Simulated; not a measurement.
# BGeP+ (doublet): one geometry, many settings, part 2 of 2

Gaussian basis; the settings change from run to run. The steps go on from the part before.

### 7 CISD/cc-pVDZ

File in.yaml:

```yaml
crystal:
  periodic: [false, false, false]
  atoms:
    - {symbol: B, position_ang: [0.000000, -1.356815, -0.905184]}
    - {symbol: Ge, position_ang: [0.000000, 0.055950, 0.757740]}
    - {symbol: P, position_ang: [0.000000, 0.342363, -1.461116]}
basis:
  gaussian: {orbitals: cc-pVDZ}
total_charge: 1
magnetization: {spin_polarized: false, initial_magnetization: 1}
correlation: {active_space: {ras: {orbitals: [5, 1, 33], electrons: 11, max_holes: 2, max_particles: 2}, fixed_orbitals: true}}
scf: {lower_state_search: off}
```

Command:

```
> dft run in.yaml --threads 1 --pin off --events-out ev --progress --plain --max-ram 2393MiB
```

Output:

```text
Functional definition: HF
  name "HF"
  cite "Fock, Z. Phys. 61, 126 (1930) doi:10.1007/BF01340294"
  parent pbe
  exchange = exact_x
  correlation = 0
these checks for a lower state are left out or cut short: stability, starts, cluster_reference, orbital_swaps, neighbouring_geometries, increment
654 factors; integrals over basis functions are off by at most 7.8e-4 eV
mean field evaluation 1: about -66403.8031 eV, gradient 1.9e1 eV
mean field evaluation 2: about -66404.0784 eV, gradient 1.8e1 eV
mean field evaluation 4: about -66405.8718 eV, gradient 3.1e0 eV
mean field evaluation 8: about -66406.0766 eV, gradient 1.1e0 eV
mean field evaluation 16: about -66406.1402 eV, gradient 6.3e-6 eV
mean field -66406.14018292 eV, -2440.3806400239 hartree, gradient 3.4e-6 eV, S^2 0.750000; 0 other end points of the search recorded, 0 dependent functions left out
reference -66406.14018292 eV, -2440.3806400239 hartree; 26, 25 occupied and 33, 34 virtual orbitals, 654 factors
state -66412.53157990 eV, -2440.6155195306 hartree
Total energy: -66412.53157990 eV, -2440.6155195306 hartree
Checks for a lower state left out: stability, starts, cluster_reference, orbital_swaps, neighbouring_geometries, increment
```

It took 2.4 s on 1 thread of Arm Neoverse V2, shared host.

From the report: 37,141 determinants.

### 8 CASSCF(1,9)/cc-pVDZ

in.yaml, as its differences from that of step 7:

```diff
@@ -10,3 +10,2 @@
 magnetization: {spin_polarized: false, initial_magnetization: 1}
-correlation: {active_space: {ras: {orbitals: [5, 1, 33], electrons: 11, max_holes: 2, max_particles: 2}, fixed_orbitals: true}}
-scf: {lower_state_search: off}
+correlation: {active_space: {window: {electrons: 1, orbitals: 9}, states: [{multiplicity: 2, weights: [0.5, 1]}]}}
```

The command is unchanged.

Output:

```text
Functional definition: HF
  name "HF"
  cite "Fock, Z. Phys. 61, 126 (1930) doi:10.1007/BF01340294"
  parent pbe
  exchange = exact_x
  correlation = 0
1160 factors; integrals over basis functions are off by at most 1.4e-7 eV
mean field evaluation 1: about -66403.7113 eV, gradient 1.9e1 eV
mean field evaluation 2: about -66404.0787 eV, gradient 1.8e1 eV
mean field evaluation 4: about -66405.8711 eV, gradient 3.1e0 eV
mean field evaluation 8: about -66406.0760 eV, gradient 1.2e0 eV
mean field evaluation 16: about -66406.1403 eV, gradient 5.3e-6 eV
mean field evaluation 32: about -66406.1402 eV, gradient 4.6e-2 eV
mean field evaluation 64: about -66404.8719 eV, gradient 6.8e-1 eV
mean field evaluation 96: about -66405.7213 eV, gradient 5.9e0 eV
mean field -66406.14029943 eV, -2440.3806443056 hartree, gradient 5.4e-6 eV, S^2 0.750000; 8 other end points of the search recorded, 0 dependent functions left out
reference -66406.14029943 eV, -2440.3806443056 hartree; 26, 25 occupied and 33, 34 virtual orbitals, 1160 factors
state -66405.83981352 eV, -2440.3696016520 hartree
state -66404.14216446 eV, -2440.3072141997 hartree
Total energy: -66404.70804748 eV, -2440.3280100171 hartree
```

Wall time 9.5 s (1 thread of Arm Neoverse V2, shared host).

From the report: 9 determinants; active occupations (of the averaged states) 0.67, 0.33, 0.00, 0.00, 0.00, 0.00, 0.00, 0.00, 0.00.

### 9 NEVPT2(3,4)/cc-pVDZ

in.yaml, as its differences from that of step 8:

```diff
@@ -10,2 +10,3 @@
 magnetization: {spin_polarized: false, initial_magnetization: 1}
-correlation: {active_space: {window: {electrons: 1, orbitals: 9}, states: [{multiplicity: 2, weights: [0.5, 1]}]}}
+hamiltonian: {pseudopotentials: {relativity: none}}
+correlation: {method: sc_nevpt2, electrons: outside_noble_gas, active_space: {window: {electrons: 3, orbitals: 4}}}
```

Same command.

Output:

```text
Functional definition: HF
  name "HF"
  cite "Fock, Z. Phys. 61, 126 (1930) doi:10.1007/BF01340294"
  parent pbe
  exchange = exact_x
  correlation = 0
654 factors; integrals over basis functions are off by at most 7.8e-4 eV
mean field evaluation 1: about -66403.8031 eV, gradient 1.9e1 eV
mean field evaluation 2: about -66404.0784 eV, gradient 1.8e1 eV
mean field evaluation 4: about -66405.8718 eV, gradient 3.1e0 eV
mean field evaluation 8: about -66406.0766 eV, gradient 1.1e0 eV
mean field evaluation 16: about -66406.1402 eV, gradient 6.3e-6 eV
mean field evaluation 32: about -66406.1401 eV, gradient 6.0e-2 eV
mean field evaluation 64: about -66404.8711 eV, gradient 6.9e-1 eV
mean field evaluation 96: about -66406.1002 eV, gradient 1.4e0 eV
mean field -66406.14018292 eV, -2440.3806400239 hartree, gradient 3.4e-6 eV, S^2 0.750000; 8 other end points of the search recorded, 0 dependent functions left out
reference -66406.14018292 eV, -2440.3806400239 hartree; 26, 25 occupied and 33, 34 virtual orbitals, 654 factors
state -66406.84487875 eV, -2440.4065371181 hartree
state -66406.84487875 eV, -2440.4065371181 hartree; corrected -66412.47287827 eV, -2440.6133622854 hartree
state -66406.75160602 eV, -2440.4031094083 hartree
state -66406.75160602 eV, -2440.4031094083 hartree; corrected -66412.62518974 eV, -2440.6189596288 hartree
state -66406.75160602 eV, -2440.4031094083 hartree; corrected -66412.62518974 eV, -2440.6189596288 hartree
WARN: the results are in doubt because another end's mean lies 0.093 eV lower, and its corrected mean 0.152 eV higher
Total energy: -66412.62518974 eV, -2440.6189596288 hartree
In doubt: another end's mean lies 0.093 eV lower, and its corrected mean 0.152 eV higher
```

Wall time 12 s (1 thread of Arm Neoverse V2, shared host).

From the report: 24 determinants; active occupations 1.93, 0.99, 0.06, 0.01. Mind the lines of doubt at the end of the log.

### 10 MRCISD+Q(relaxed)(3,2)/STO-3G

File in.yaml:

```yaml
crystal:
  periodic: [false, false, false]
  atoms:
    - {symbol: B, position_ang: [0.000000, -1.356815, -0.905184]}
    - {symbol: Ge, position_ang: [0.000000, 0.055950, 0.757740]}
    - {symbol: P, position_ang: [0.000000, 0.342363, -1.461116]}
basis:
  gaussian: {orbitals: STO-3G}
total_charge: 1
magnetization: {spin_polarized: false, initial_magnetization: 1}
correlation: {method: fic_mrcisd_q_relaxed, electrons: outside_noble_gas, active_space: {window: {electrons: 3, orbitals: 2}}}
accuracy: high
scf: {lower_state_search: off}
```

Same command.

Output:

```text
Functional definition: HF
  name "HF"
  cite "Fock, Z. Phys. 61, 126 (1930) doi:10.1007/BF01340294"
  parent pbe
  exchange = exact_x
  correlation = 0
these checks for a lower state are left out or cut short: stability, starts, cluster_reference, orbital_swaps, neighbouring_geometries, increment
507 factors; integrals over basis functions are off by at most 4.0e-9 eV
mean field evaluation 1: about -65650.4998 eV, gradient 1.8e1 eV
mean field evaluation 2: about -65650.5298 eV, gradient 1.8e1 eV
mean field evaluation 4: about -65652.4717 eV, gradient 3.1e0 eV
mean field evaluation 8: about -65652.7813 eV, gradient 3.4e-1 eV
mean field evaluation 16: about -65652.7863 eV, gradient 5.8e-8 eV
mean field -65652.78634587 eV, -2412.6953971540 hartree, gradient 5.8e-8 eV, S^2 0.750000; 0 other end points of the search recorded, 0 dependent functions left out
reference -65652.78634587 eV, -2412.6953971540 hartree; 26, 25 occupied and 6, 7 virtual orbitals, 507 factors
state -65652.78634587 eV, -2412.6953971540 hartree
contracted CI cycle   1: correlation 0.00000000 eV, 0.0000000000 hartree, residual 1.17e1 eV
contracted CI cycle   2: correlation -3.59820526 eV, -0.1322316045 hartree, residual 2.82e0 eV
contracted CI cycle   3: correlation -3.91441406 eV, -0.1438520635 hartree, residual 1.17e0 eV
contracted CI cycle   4: correlation -3.96342383 eV, -0.1456531392 hartree, residual 4.51e-1 eV
contracted CI cycle   5: correlation -3.97266071 eV, -0.1459925884 hartree, residual 2.34e-1 eV
contracted CI cycle   6: correlation -3.97492365 eV, -0.1460757500 hartree, residual 1.29e-1 eV
contracted CI cycle   7: correlation -3.97569580 eV, -0.1461041257 hartree, residual 6.81e-2 eV
contracted CI cycle   8: correlation -3.97587727 eV, -0.1461107948 hartree, residual 3.05e-2 eV
contracted CI cycle   9: correlation -3.97591732 eV, -0.1461122667 hartree, residual 1.23e-2 eV
contracted CI cycle  10: correlation -3.97592416 eV, -0.1461125179 hartree, residual 4.51e-3 eV
contracted CI cycle  11: correlation -3.97592510 eV, -0.1461125524 hartree, residual 1.72e-3 eV
contracted CI cycle  12: correlation -3.97592521 eV, -0.1461125566 hartree, residual 6.45e-4 eV
contracted CI cycle  13: correlation -3.97592523 eV, -0.1461125572 hartree, residual 3.14e-4 eV
contracted CI cycle  14: correlation -3.97592523 eV, -0.1461125573 hartree, residual 1.63e-4 eV
contracted CI cycle  15: correlation -3.97592523 eV, -0.1461125574 hartree, residual 8.00e-5 eV
contracted CI cycle  16: correlation -3.97592523 eV, -0.1461125574 hartree, residual 3.43e-5 eV
contracted CI cycle  17: correlation -3.97592523 eV, -0.1461125574 hartree, residual 1.48e-5 eV
contracted CI cycle  18: correlation -3.97592523 eV, -0.1461125574 hartree, residual 5.69e-6 eV
contracted CI cycle  19: correlation -3.97592523 eV, -0.1461125574 hartree, residual 2.16e-6 eV
contracted CI cycle  20: correlation -3.97592523 eV, -0.1461125574 hartree, residual 9.65e-7 eV
contracted CI cycle  21: correlation -3.97592523 eV, -0.1461125574 hartree, residual 4.89e-7 eV
state -65652.78634587 eV, -2412.6953971540 hartree; corrected -65657.38396973 eV, -2412.8643567145 hartree
WARN: 1 active orbitals are nearly empty or full. The corrections depend on them more than the energy does, and are more stable in an active space without them
Total energy: -65657.38396973 eV, -2412.8643567145 hartree
Checks for a lower state left out: stability, starts, cluster_reference, orbital_swaps, neighbouring_geometries, increment
```

Run time: 0.81 s. Hardware: 1 thread of Arm Neoverse V2, shared host.

From the report: 2 determinants; active occupations 2.00, 1.00. The report marks this result as in doubt.

### 11 All runs side by side

 † marks a result that the program doubts.

```csv
level,correlated,functions,energy (eV),time
MP2 on UHF/cc-pVDZ,outside noble gas,59,-66412.3007,8.5 s
CISDT/STO-3G,valence,32,-65657.2191,6 s
"CASSCF(1,3)/6-31G (beside a point charge)",,51,-66399.0450,2.3 s
MP2 on ROHF/cc-pVDZ,outside noble gas,59,-66412.5879,6 s
CCSD(T) on ROHF/STO-3G (beside a point charge),outside noble gas,32,-65658.9542,3.9 s
CISD/cc-pVDZ,outside noble gas,59,-66412.5316,2.4 s
"CASSCF(1,9)/cc-pVDZ (mean of several states)",,59,-66404.7080,9.5 s
"NEVPT2(3,4)/cc-pVDZ †",outside noble gas,59,-66412.6252,12 s
"MRCISD+Q(relaxed)(3,2)/STO-3G †",outside noble gas,32,-65657.3840,0.81 s
```

### 12 Results

What follows sums up all 2 parts.

```
quantity                                    value
    runs                                        9
quickest  MRCISD+Q(relaxed)(3,2)/STO-3G †, 0.81 s
 slowest              NEVPT2(3,4)/cc-pVDZ †, 12 s
```

What this shows: Total energies in different bases, with other cores or another treatment of relativity can't be set against each other. NEVPT2(3,4)/cc-pVDZ † took 15 times as long as MRCISD+Q(relaxed)(3,2)/STO-3G †; the jobs differ in more than the method.
